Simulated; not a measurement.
# ZrSe3 (P2_1/m): band structure

Does ZrSe3 (P2_1/m) have a gap, and where are its band edges? Aim: a band structure, for ZrSe3 (P2_1/m), run from a script.

Computed with an electronic-structure code through its Python package. Level of theory: DFT r2SCAN, plane waves, norm-conserving potentials.

### 1 Starting point

It takes space group P2_1/m (No. 11, monoclinic). The conventional cell has a = 5.411 Å, b = 3.749 Å, c = 9.444 Å, α = 90.00°, β = 97.48°, γ = 90.00°. Zr (site symmetry m) is surrounded by 8 Se at 2.72 to 2.87 Å. Se (site symmetry m) is surrounded by 4 Zr at 2.72 to 2.87 Å. Se (site symmetry m) has 1 Se at 2.34 Å and 2 Zr at 2.73 Å in its first shell of neighbours. Around Se (site symmetry m) lie 1 Se at 2.34 Å and 2 Zr at 2.74 Å.

No structure file is read: the coordinates are typed or built in the script.

### 2 The code

Contents of bands.py:

```python
"""Band structure of ZrSe3."""

import dft as az
import numpy as np

SETTINGS = {
    "functional": "r2SCAN",
    "mesh": (5, 7, 3),
    "filling": "fixed",
    "mixing_beta": 0.6,
    "tolerance": 1e-06,
    "extra_bands": 10,
}

vectors = np.array([
    [5.4109, 0.0, 0.0],
    [0.0, 3.7488, 0.0],
    [-1.229421, 0.0, 9.363635],
])
crystal = (
    az.Lattice.of(vectors)
    .atom("Zr", [0.285, 0.25, 0.656])
    .atom("Zr", [0.715, 0.75, 0.344])
    .atom("Se", [0.762, 0.25, 0.554])
    .atom("Se", [0.238, 0.75, 0.446])
    .atom("Se", [0.456, 0.25, 0.174])
    .atom("Se", [0.544, 0.75, 0.826])
    .atom("Se", [0.888, 0.25, 0.169])
    .atom("Se", [0.112, 0.75, 0.831])
)

# vertices of the path, as fractions of the reciprocal vectors
path = [
    ("G", (0.0, 0.0, 0.0)),
    ("Z", (0.0, 0.5, 0.0)),
    ("D", (0.0, 0.5, 0.5)),
    ("B", (0.0, 0.0, 0.5)),
    ("G", (0.0, 0.0, 0.0)),
    ("A", (-0.5, 0.0, 0.5)),
]
base = (
    crystal.calculation()
    .functional(SETTINGS["functional"])
    .pseudopotentials("nc")
    .kpoints(mesh=SETTINGS["mesh"])  # sampling of the Brillouin zone
    .occupations(SETTINGS["filling"])
    .mixing("msr1", ndim=6, beta=SETTINGS["mixing_beta"])
    .initial_density(normalization="atom")
    .scf(tolerance=SETTINGS["tolerance"], self_checks="high")
    .band_structure([point for _, point in path], intervals=6)  # levels along the path at the converged density
    .scf(extra_bands=SETTINGS["extra_bands"])
)
planned = base.session().plan(threads=1)
facts = planned.describe()
print("plan:", facts["n_bands"], "bands,", len(facts["kpoints_frac"]), "k-points, plane waves", facts["n_pw_range"], "grid", facts["fft_dense"])
done = planned.execute()
summary = done.report

n_atoms = len(summary["lattice"]["sites"])
print("F =", round(summary["free_energy_ev"], 4), "eV for", n_atoms, "atoms")
print("E(sigma -> 0) =", round(summary["energy_sigma0_ev"], 4), "eV, TS =", round(summary["entropy_ts_ev"], 5), "eV")
print("closed by", summary["closed_by"], "after", summary["n_iterations"], "iterations")

bands = done.band_structure()
fermi = bands.fermi_energy_ev
print(f"zero of the bands: {fermi:.3f} eV, the Fermi level found on the SCF mesh")
for spin, channel in enumerate(bands.channels):
    print("channel", spin, "- computed levels within 8 eV of the Fermi level")
    for i, (label, _) in enumerate(path):
        levels = channel.eigenvalues_ev[i * 6] - fermi
        print(f"  {label:3s}", " ".join(f"{e:7.3f}" for e in levels if abs(e) < 8))
```

### 3 The run

Started as:

```
python bands.py
```

What it wrote:

```text
DeckWarning: basis.ecutwfc = 1230 eV, auto-derived from the records' recommended cutoffs: set by Se (normal level)
plan: 70 bands, 32 k-points, plane waves [18568, 18640] grid [64, 45, 120]
F = -22038.9804 eV for 8 atoms
E(sigma -> 0) = -22038.9804 eV, TS = 0.0 eV
closed by deck_thresholds after 8 iterations
zero of the bands: 9.634 eV, the Fermi level found on the SCF mesh
channel 0 - computed levels within 8 eV of the Fermi level
  G    -6.046  -5.677  -4.656  -4.541  -4.338  -3.243  -3.085  -2.491  -2.029  -1.046  -0.786  -0.651  -0.647  -0.543  -0.068   0.000   1.090   1.474   3.029   3.298   3.390   3.629   3.836   3.896   3.920   4.550
  Z    -5.502  -5.502  -4.968  -4.968  -3.978  -3.978  -2.960  -2.960  -2.917  -2.917  -2.253  -2.253  -1.701  -1.701  -1.110  -1.110   2.862   2.862   3.254   3.254   3.723   3.723   4.536   4.536   5.035   5.035
  D    -5.506  -5.506  -4.991  -4.991  -3.989  -3.989  -2.936  -2.936  -2.751  -2.751  -2.242  -2.242  -1.903  -1.903  -1.101  -1.101   2.888   2.888   3.259   3.259   3.693   3.693   4.523   4.523   5.020   5.020
  B    -5.946  -5.737  -5.356  -4.533  -3.291  -3.258  -3.094  -2.379  -1.954  -1.465  -1.007  -0.685  -0.640  -0.555  -0.098  -0.092   0.953   1.645   3.030   3.284   3.409   3.636   3.711   3.865   3.930   4.906
  G    -6.046  -5.677  -4.656  -4.541  -4.338  -3.243  -3.085  -2.491  -2.029  -1.046  -0.786  -0.651  -0.647  -0.543  -0.068   0.000   1.090   1.474   3.029   3.298   3.390   3.629   3.836   3.896   3.920   4.550
  A    -4.817  -4.443  -3.678  -3.582  -3.087  -2.967  -2.298  -2.295  -2.107  -1.951  -1.668  -1.605  -1.402  -0.811  -0.435  -0.406   0.655   0.879   1.574   1.674   2.570   2.571   3.493   3.577   4.339   4.482
```

(Warnings from the package without file and line.)

Run time: 93 s. Hardware: 1 thread of Intel Xeon 6975P-C (Granite Rapids), shared host; peak memory 1.6 GiB.

### 4 The run's own record

The report of the run holds:

```
                                                                  item         value
                                                     SCF cycles in all             8
                                                       k-points solved            32
                                                           plane waves         18593
                                                                 bands            70
                                                     valence electrons           120
                                                      free energy (eV)  -22038.98037
                                                      Fermi level (eV)         9.634
lowest empty less highest filled level on the mesh, by band count (eV)         0.908
```

### 5 Bands along the path

The run's results hold a band table, bands.tsv.

From bands.tsv, the levels nearest the gap at the path's corners, in eV from the valence-band top:

```tsv
point	band 57	band 58	band 59	band 60	band 61	band 62	band 63	band 64
Γ	-0.65	-0.54	-0.07	0.00	1.09	1.47	3.03	3.30
Z	-1.70	-1.70	-1.11	-1.11	2.86	2.86	3.25	3.25
D	-1.90	-1.90	-1.10	-1.10	2.89	2.89	3.26	3.26
B	-0.64	-0.56	-0.10	-0.09	0.95	1.64	3.03	3.28
Γ	-0.65	-0.54	-0.07	0.00	1.09	1.47	3.03	3.30
A	-1.40	-0.81	-0.44	-0.41	0.65	0.88	1.57	1.67
```

Highest filled and lowest empty level along the path:

```
distance (1/Å)  highest filled (eV)  lowest empty (eV)
          0.00                 0.00               1.09
          0.56                -0.97               2.62
          0.95                -1.11               2.87
          1.17                -1.10               2.89
          1.73                -0.50               1.58
          2.12                -0.07               0.97
          2.35                 0.00               1.09
          2.77                -0.19               1.31
```

### 6 The same input on the command line

The engine's input of that run, saved to a file, gives the whole log.

Contents of input.yaml:

```yaml
crystal:
  lattice:
    - [5.4109, 0.0, 0.0]
    - [0.0, 3.7488, 0.0]
    - [-1.229421, 0.0, 9.363635]
  atoms:
    - { symbol: Zr, position: [0.285, 0.25, 0.656] }
    - { symbol: Zr, position: [0.715, 0.75, 0.344] }
    - { symbol: Se, position: [0.762, 0.25, 0.554] }
    - { symbol: Se, position: [0.238, 0.75, 0.446] }
    - { symbol: Se, position: [0.456, 0.25, 0.174] }
    - { symbol: Se, position: [0.544, 0.75, 0.826] }
    - { symbol: Se, position: [0.888, 0.25, 0.169] }
    - { symbol: Se, position: [0.112, 0.75, 0.831] }
kpoints:
  mp_grid: { grid: [5, 7, 3] }
  band_path:
    path:
      - [0.0, 0.0, 0.0]
      - [0.0, 0.5, 0.0]
      - [0.0, 0.5, 0.5]
      - [0.0, 0.0, 0.5]
      - [0.0, 0.0, 0.0]
      - [-0.5, 0.0, 0.5]
    npoints: 6
hamiltonian:
  xc: r2scan
  pseudopotentials: { kind: nc }
scf:
  n_extra_bands: 10
  self_checks: high
  convergence: { dr2_threshold: 1.0e-06 }
  mixing: { algorithm: msr1, beta: 0.6, ndim: 6 }
  occupations: { method: fixed }
  initial_density: { normalization: atom }
```

Started as:

```
dft run input.yaml --threads 1 --pin off --max-ram 3072MiB --backend cpu --events-out ev --progress --plain --runs-dir out
```

What it wrote:

```text
Warning: RAYON_NUM_THREADS=1 ignored (pool sized by the plan → 1); use --threads N
scf.n_extra_bands = 10 over 60 filled bands (N_el = 120.0): the run solves 70 bands
Engine: dft, x86_64-unknown-linux-gnu
Pseudopotentials: kind: nc
Pseudopotential: Zr, nc, valence charge 12, recommended cutoff 1150 eV (normal), Zr.nc.paw
Pseudopotential: Se, nc, valence charge 16, recommended cutoff 1230 eV (normal), Se.nc.paw
Functional definition: r2SCAN
  parameter k0 = 0.174
  parameter k1 = 0.065
  parameter a1 = 4.9479
  exchange = r2scan_x(k0 = k0, k1 = k1, a1 = a1)
  correlation = r2scan_c
Crystal: 8 atoms, lattice volume = 189.936 Å³
Basis set: ecut = 1230 eV, 18593 PW (Γ)
Bands: 70, of which v1, the nominal top of the filled ones, is band 60 counted from 1 (59 counted from 0)
Symmetry: 4 space group operations
Space group: P21/m (ITA 11), of the structure as read, at distance tolerance 5.7e-5 Å
k-points: 32 of 105
Non-local potential: Zr, projectors of the file, l = 0: 2, l = 1: 2, l = 2: 2, l = 3: 1
Non-local potential: Se, projectors of the file, l = 0: 2, l = 1: 2, l = 2: 2, l = 3: 1
Initial density: superposition of atomic densities (neutral atoms: chi_scale 0, normalization atom)
Initial wavefunctions: pseudopotential atomic-orbital guess
Functional: x = r2scan, c = r2scan; τ floored in thin density (d = 2e-4 eV/Å³)
iter 1 solved again at ethr=3.00e-3 eV; its pass at ethr=3.10e-3 eV (dr2=3.60e0 eV) is discarded
SCF iter   1: F=—  HF=-22039.416321 eV  |F-HF|=—  |Δ(HF+E_count)|=         —  Δρ=3.51e-2  dr2=3.65e0  dr2_τ=2.39e-1  ethr=3.00e-3  ⟨swp⟩=1.0  Hψ=9607  notcnv=0  defer=171
preconditioner: auto → Resta (q_TF=auto, 2.527 Å⁻¹)  ε∞=4.9  [insulator: Δε(μ)=1.144 eV  Ē_g=9.016 eV  n_scr=52 (ndim 6)  ℏωp=17.9 eV  f_vac=0.039  ε∞_Penn≈4.9]
SCF iter   2: F=—  HF=-22039.007602 eV  |F-HF|=—  |Δ(HF+E_count)|=   4.09e-1  Δρ=1.72e-2  dr2=6.77e-1  dr2_τ=1.71e-1  ethr=3.00e-3  ⟨swp⟩=3.0  Hψ=2752  notcnv=0  defer=229
SCF iter   3: F=—  HF=-22038.969227 eV  |F-HF|=—  |Δ(HF+E_count)|=   3.84e-2  Δρ=3.51e-3  dr2=2.45e-2  dr2_τ=1.53e-2  ethr=5.64e-4  ⟨swp⟩=3.0  Hψ=3267  notcnv=0  defer=254
SCF iter   4: F=—  HF=-22038.979632 eV  |F-HF|=—  |Δ(HF+E_count)|=   1.04e-2  Δρ=1.07e-3  dr2=4.53e-3  dr2_τ=3.69e-3  ethr=2.04e-5  ⟨swp⟩=3.0  Hψ=3166  notcnv=0  defer=256
SCF iter   5: F=—  HF=-22038.979852 eV  |F-HF|=—  |Δ(HF+E_count)|=   2.20e-4  Δρ=4.42e-4  dr2=8.27e-4  dr2_τ=2.66e-4  ethr=3.77e-6  ⟨swp⟩=2.9  Hψ=2769  notcnv=0  defer=256
SCF iter   6: F=—  HF=-22038.980360 eV  |F-HF|=—  |Δ(HF+E_count)|=   5.08e-4  Δρ=1.46e-4  dr2=2.90e-5  dr2_τ=5.64e-5  ethr=6.89e-7  ⟨swp⟩=2.0  Hψ=2784  notcnv=0  defer=256
SCF iter   7: F=—  HF=-22038.980368 eV  |F-HF|=—  |Δ(HF+E_count)|=   8.91e-6  Δρ=3.12e-5  dr2=1.68e-6  dr2_τ=2.25e-6  ethr=2.42e-8  ⟨swp⟩=2.0  Hψ=4006  notcnv=0  defer=256
SCF iter   8: F=-22038.980369 eV  HF=-22038.980369 eV  |F-HF|=4.41e-7  |Δ(HF+E_count)|=   5.28e-7  Δρ=7.21e-6  dr2=1.10e-7  dr2_τ=1.91e-7  ethr=8.33e-10  ⟨swp⟩=11.8  Hψ=10321  notcnv=0
SCF 1 converged in 8 iterations: F = -22038.980369 eV  dr2 = 1.10e-7
NSCF: frozen V_eff on 31 k-points
SCF converged after 8 iterations
Free energy (F): -22038.980369 eV
Harris-Foulkes:  -22038.980369 eV  (|F-HF|=4.41e-7)
Internal energy: -22038.980369 eV  (E = F + TS)
E sigma→0 (E₀):  -22038.980369 eV
Fermi energy:    9.633748 eV
--- Per-component energies (eV) ---
  E_band       = -2522.927148
  E_kinetic    = 14564.727777
  E_local      = -17936.705445  (includes V_loc(G=0)·N_el)
  E_nonlocal   = -9607.587612
  E_hartree    = 6862.338970
  E_xc         = -3598.343425
  E_vxc        = -3582.783925  (∫ρ·V_xc dr)
  E_vtau       = 314.739326  (kinetic-family band-sum trace: ∫τ·v_τ [+ j·A + Jᵃ·Aᵃ] dr)
  E_ewald      = -12323.410635
  E_smearing   = -0.000000  (= −TS)
  E_closure    = 0.000000  (closes the sum)
  Σ components = -22038.980369   (vs F -22038.980369, Δ=0.00e0)
--- Band table (eV; the first three rows and the last of 32) ---
  k-point 0: bands = ["-41.0998", "-41.0988", "-39.0991", "-39.0991", "-38.9983", "-38.9983", "-38.9852", "-38.9852", "-38.9733", "-38.9732", "-38.9493", "-38.9493", "-38.9346", "-38.9345", "-38.7243", "-38.7241", "-38.7201", "-38.7201", "-38.7047", "-38.7046", "-38.7010", "-38.7010", "-38.0228", "-38.0216", "-38.0188", "-38.0186", "-38.0045", "-38.0028", "-38.0025", "-38.0014", "-37.9927", "-37.9922", "-18.5297", "-18.5003", "-18.4190", "-18.4123", "-18.3614", "-18.3435", "-5.7775", "-5.4459", "-3.6788", "-2.6070", "-1.7152", "-1.6924", "3.5882", "3.9567", "4.9773", "5.0929", "5.2953", "6.3908", "6.5486", "7.1429", "7.6045", "8.5873", "8.8475", "8.9831", "8.9871", "9.0911", "9.5657", "9.6337", "10.7240", "11.1080", "12.6626", "12.9319", "13.0233", "13.2632", "13.4697", "13.5299", "13.5534", "14.1836"]
  k-point 1: bands = ["-41.0998", "-41.0988", "-39.0991", "-39.0991", "-38.9983", "-38.9983", "-38.9852", "-38.9852", "-38.9733", "-38.9732", "-38.9493", "-38.9493", "-38.9346", "-38.9345", "-38.7243", "-38.7241", "-38.7201", "-38.7201", "-38.7047", "-38.7046", "-38.7010", "-38.7010", "-38.0228", "-38.0216", "-38.0188", "-38.0186", "-38.0045", "-38.0028", "-38.0025", "-38.0014", "-37.9927", "-37.9922", "-18.5296", "-18.5004", "-18.4190", "-18.4123", "-18.3614", "-18.3435", "-5.7126", "-5.5293", "-3.6526", "-2.6069", "-1.7161", "-1.6916", "3.6499", "3.9269", "4.3783", "5.1006", "6.1365", "6.3799", "6.5414", "7.1952", "7.6603", "8.3765", "8.6378", "8.9450", "8.9909", "9.0821", "9.5422", "9.5650", "10.6051", "11.2520", "12.6687", "12.9108", "13.0376", "13.2716", "13.3705", "13.5043", "13.5627", "14.4559"]
  k-point 2: bands = ["-41.0985", "-41.0977", "-39.0991", "-39.0991", "-38.9983", "-38.9983", "-38.9852", "-38.9852", "-38.9734", "-38.9733", "-38.9493", "-38.9493", "-38.9346", "-38.9345", "-38.7241", "-38.7239", "-38.7200", "-38.7200", "-38.7046", "-38.7045", "-38.7008", "-38.7008", "-38.0228", "-38.0217", "-38.0188", "-38.0186", "-38.0044", "-38.0027", "-38.0024", "-38.0015", "-37.9925", "-37.9920", "-18.5207", "-18.4964", "-18.4483", "-18.4447", "-18.3570", "-18.3408", "-5.6833", "-5.3981", "-3.6220", "-2.5997", "-1.6713", "-1.6506", "3.6998", "3.9195", "5.0639", "5.2099", "5.2976", "6.1980", "6.4928", "7.0345", "7.1116", "8.3990", "8.6265", "8.6955", "8.7516", "8.8683", "8.8920", "9.2445", "11.2332", "11.5864", "12.8452", "12.9622", "12.9979", "13.1343", "13.1705", "13.4185", "13.8453", "14.1167"]
  k-point 31: bands = ["-41.0931", "-41.0930", "-39.0946", "-39.0946", "-39.0022", "-39.0022", "-38.9840", "-38.9840", "-38.9728", "-38.9728", "-38.9504", "-38.9504", "-38.9359", "-38.9359", "-38.7235", "-38.7235", "-38.7195", "-38.7195", "-38.7043", "-38.7043", "-38.7004", "-38.7004", "-38.0227", "-38.0226", "-38.0186", "-38.0186", "-38.0034", "-38.0032", "-38.0019", "-38.0017", "-37.9917", "-37.9916", "-18.5754", "-18.5747", "-18.4774", "-18.4749", "-18.3389", "-18.3377", "-5.0331", "-4.9930", "-2.9208", "-2.8102", "-2.3229", "-2.2906", "4.5385", "4.7060", "5.5460", "5.5868", "6.1860", "6.2479", "6.3895", "6.4898", "6.5867", "6.7383", "7.6477", "7.7487", "7.8257", "8.0423", "8.3406", "8.4288", "10.8660", "11.0136", "12.4074", "12.6137", "12.8068", "12.8540", "13.2456", "13.4991", "14.1110", "14.1506"]
```

It took 95 s on 1 thread of Intel Xeon 6975P-C (Granite Rapids), shared host; peak memory 1.6 GiB.

Script and command line differ by 0.000 meV in the energy.

### 7 What came out

| quantity | value |
| --- | --- |
| free energy | -22038.9804 eV (-2754.8725 eV/atom) |
| gap on the path | 0.65 eV, indirect |
| valence top / conduction bottom | between Γ and A / at A |

What this shows: The path gives a gap of 0.65 eV, indirect (valence top between Γ and A, conduction bottom at A); points off the path could narrow it. Semilocal functionals usually give gaps below the measured ones. Notes:
- Such functionals run on norm-conserving files made under PBE, which can move pressures by some GPa.
- The computed bands are complete only to about 4.3 eV above the Fermi level.
- Under fixed occupations the level called the Fermi level is the highest filled one on the SCF mesh; off the mesh a filled band can lie a little above it.
- Gaps and levels are Kohn-Sham values on a finite set of k-points, without spin-orbit coupling.
